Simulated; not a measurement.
# Be2H (doublet): wave-function methods side by side at distance Be1–Be2 = 1.715 Å, cc-pVDZ, part 2 of 2

Gaussian basis; cc-pVDZ, core rule «outside noble gas», up to 2 orbitals frozen. The steps go on from the part before.

## Step 10: CASSCF and NEVPT2, 3 electrons in 3 orbitals

in.yaml reads:

```yaml
crystal:
  periodic: [false, false, false]
  atoms:
    - {symbol: Be, position_ang: [0.000000, 0.000000, 0.122171]}
    - {symbol: Be, position_ang: [0.000000, 0.000000, -1.592829]}
    - {symbol: H, position_ang: [0.000000, 0.000000, 1.470657]}
basis:
  gaussian: {orbitals: cc-pVDZ}
magnetization: {spin_polarized: false, initial_magnetization: 1}
correlation: {method: sc_nevpt2, electrons: outside_noble_gas, active_space: {window: {electrons: 3, orbitals: 3}}}
```

Started as:

```sh
dft run in.yaml --threads 1 --pin off --events-out ev --progress --plain --max-ram 2393MiB
```

What it wrote:

```text
Functional definition: HF
  name "HF"
  cite "Fock, Z. Phys. 61, 126 (1930) doi:10.1007/BF01340294"
  parent pbe
  exchange = exact_x
  correlation = 0
302 factors; integrals over basis functions are off by at most 1.2e-3 eV
mean field evaluation 1: about -807.4987 eV, gradient 8.8e0 eV
mean field evaluation 2: about -807.5567 eV, gradient 9.0e0 eV
mean field evaluation 4: about -808.8325 eV, gradient 7.5e-1 eV
mean field evaluation 8: about -808.8444 eV, gradient 1.4e-1 eV
mean field evaluation 16: about -808.0872 eV, gradient 1.7e0 eV
mean field evaluation 32: about -808.8313 eV, gradient 5.2e-1 eV
mean field -808.84482114 eV, -29.7244989220 hartree, gradient 5.6e-7 eV, S^2 0.750000; 6 other end points of the search recorded, 0 dependent functions left out
reference -808.84482114 eV, -29.7244989220 hartree; 5, 4 occupied and 28, 29 virtual orbitals, 302 factors
state -809.28115430 eV, -29.7405338700 hartree
state -809.28115430 eV, -29.7405338700 hartree; corrected -810.45274810 eV, -29.7835891481 hartree
Total energy: -810.45274810 eV, -29.7835891481 hartree
```

Run time: 0.33 s. Hardware: 1 thread of AMD EPYC 7B13, shared host.

From the report: 4 determinants; active occupations 1.94, 1.00, 0.06.

## Step 11: Full CI

in.yaml, as its differences from that of step 10:

```diff
@@ -9,2 +9,2 @@
 magnetization: {spin_polarized: false, initial_magnetization: 1}
-correlation: {method: sc_nevpt2, electrons: outside_noble_gas, active_space: {window: {electrons: 3, orbitals: 3}}}
+correlation: {method: fci, electrons: outside_noble_gas}
```

The command is unchanged.

What it wrote:

```text
Functional definition: HF
  name "HF"
  cite "Fock, Z. Phys. 61, 126 (1930) doi:10.1007/BF01340294"
  parent pbe
  exchange = exact_x
  correlation = 0
560 factors; integrals over basis functions are off by at most 2.2e-7 eV
mean field evaluation 1: about -807.5216 eV, gradient 8.8e0 eV
mean field evaluation 2: about -807.5665 eV, gradient 9.0e0 eV
mean field evaluation 4: about -808.8325 eV, gradient 7.5e-1 eV
mean field evaluation 8: about -808.8449 eV, gradient 1.1e-3 eV
mean field evaluation 16: about -808.1065 eV, gradient 9.8e-4 eV
mean field evaluation 32: about -808.3909 eV, gradient 2.2e0 eV
mean field -808.84486521 eV, -29.7245005417 hartree, gradient 8.1e-6 eV, S^2 0.750000; 6 other end points of the search recorded, 0 dependent functions left out
mean field evaluation 64: about -808.8581 eV, gradient 5.8e-2 eV
mean field evaluation 96: about -808.2007 eV, gradient 1.4e-1 eV
determinant -808.84486521 eV, -29.7245005417 hartree, with singles and doubles -811.10094328 eV, -29.8074098817 hartree
determinant -808.10647940 eV, -29.6973653637 hartree, with singles and doubles -810.61257607 eV, -29.7894627178 hartree
determinant -808.84486521 eV, -29.7245005417 hartree, with singles and doubles -811.08498868 eV, -29.8068235610 hartree
determinant -808.10647940 eV, -29.6973653637 hartree, with singles and doubles -810.58466302 eV, -29.7884369318 hartree
2 core orbitals not correlated: weight in the atoms' cores, before any rotation towards them, 1.000 or more for the frozen orbitals, at most 0.000 for the correlated occupied ones
reference -808.84486521 eV, -29.7245005417 hartree; 3, 2 occupied and 28, 29 virtual orbitals, 560 factors
state -811.14012310 eV, -29.8088497132 hartree
Total energy: -811.14012310 eV, -29.8088497132 hartree
```

Run time: 4.3 s. Hardware: 1 thread of AMD EPYC 7B13, shared host.

From the report: 528,487 determinants, symmetry A1.

## Step 12: Natural occupations

Natural occupations of the FCI state about the gap (report; correlated orbitals 1 to 10): 1.954, 1.885, 0.984, 0.049, 0.049, 0.018, 0.011, 0.011, 0.008, 0.007. The count of effectively unpaired electrons, Σ n²(2 − n)², is 1.08; a single determinant of this spin has 1.

## Step 13: The ladder

The yardstick is full CI for this spin, exact in this basis with these frozen cores. Rows without a time are mean-field rows or come out of runs for another level: lower rungs of the coupled-cluster runs, CASSCF and MRCISD of the multireference runs, or the Hartree-Fock search.

Differences are taken before rounding.

```csv
method,energy from the lowest ROHF (kJ/mol),from FCI (kJ/mol),time
ROHF,0.0,+221.5,
UHF,-1.4,+220.1,
RMP2,-151.0,+70.5,
UMP2,-151.5,+70.0,
CISD,-209.0,+12.5,0.51 s
RCCSD,-216.1,+5.3,
UCCSD,-216.3,+5.2,
RCCSD(T),-219.8,+1.6,0.94 s
UCCSD(T),-219.9,+1.6,0.84 s
BCCD(T),-219.9,+1.6,1 s
RCCSDT,-221.3,+0.1,
UCCSDT,-221.3,+0.1,
RCCSDT(Q),-221.4,0.0,3 s
UCCSDT(Q),-221.4,0.0,2.9 s
CASSCF pair,-42.1,+179.4,
NEVPT2 pair,-155.1,+66.3,0.33 s
MRCISD pair,-210.5,+11.0,
MRCISD+Q pair,-220.6,+0.9,0.54 s
FCI,-221.5,0,4.3 s
```

Among the levels timed on like hardware and quicker than the yardstick, those that no quicker one beats, quickest first: NEVPT2 pair (0.33 s, +66.3 kJ/mol); CISD (0.51 s, +12.5 kJ/mol); MRCISD+Q pair (0.54 s, +0.9 kJ/mol); UCCSDT(Q) (2.9 s, 0.0 kJ/mol). Runs this short are mostly start-up, so their order is noise.

## Step 14: Results

The summary covers parts 1 to 2.

```
                         quantity                                                                             value
          FCI from the ROHF energy                                                                        -2.2953 eV
                    RMP2 from FCI                                                                      +70.5 kJ/mol
                    UMP2 from FCI                                                                      +70.0 kJ/mol
                   RCCSD from FCI                                                                       +5.3 kJ/mol
                RCCSD(T) from FCI                                                                       +1.6 kJ/mol
                UCCSD(T) from FCI                                                                       +1.6 kJ/mol
               RCCSDT(Q) from FCI                                                                        0.0 kJ/mol
               UCCSDT(Q) from FCI                                                                        0.0 kJ/mol
             NEVPT2 pair from FCI                                                                      +66.3 kJ/mol
           MRCISD+Q pair from FCI                                                                       +0.9 kJ/mol
levels within 1 kcal/mol (43 meV)  RCCSD(T), UCCSD(T), BCCD(T), RCCSDT, UCCSDT, RCCSDT(Q), UCCSDT(Q), MRCISD+Q pair
                    T1 diagnostic                                                                             0.019
   effectively unpaired electrons                                                                              1.08
```

What this shows: RCCSD(T) misses by +1.6 kJ/mol, 0.7 % of the correlation energy. One determinant dominates. Of the multireference levels listed MRCISD+Q pair comes nearest in total energy (+0.9 kJ/mol), which doesn't show that its space is the better one. These misses are within one basis, not against nature; the frozen cores of restricted and unrestricted runs differ, which can shift their rows.

Levels on UHF freeze UHF's core orbitals, full CI those of ROHF, so the U rows can settle a little off it for that reason alone.

With open shells the CI space here admits some higher excitations, so it is larger than plain CISD.
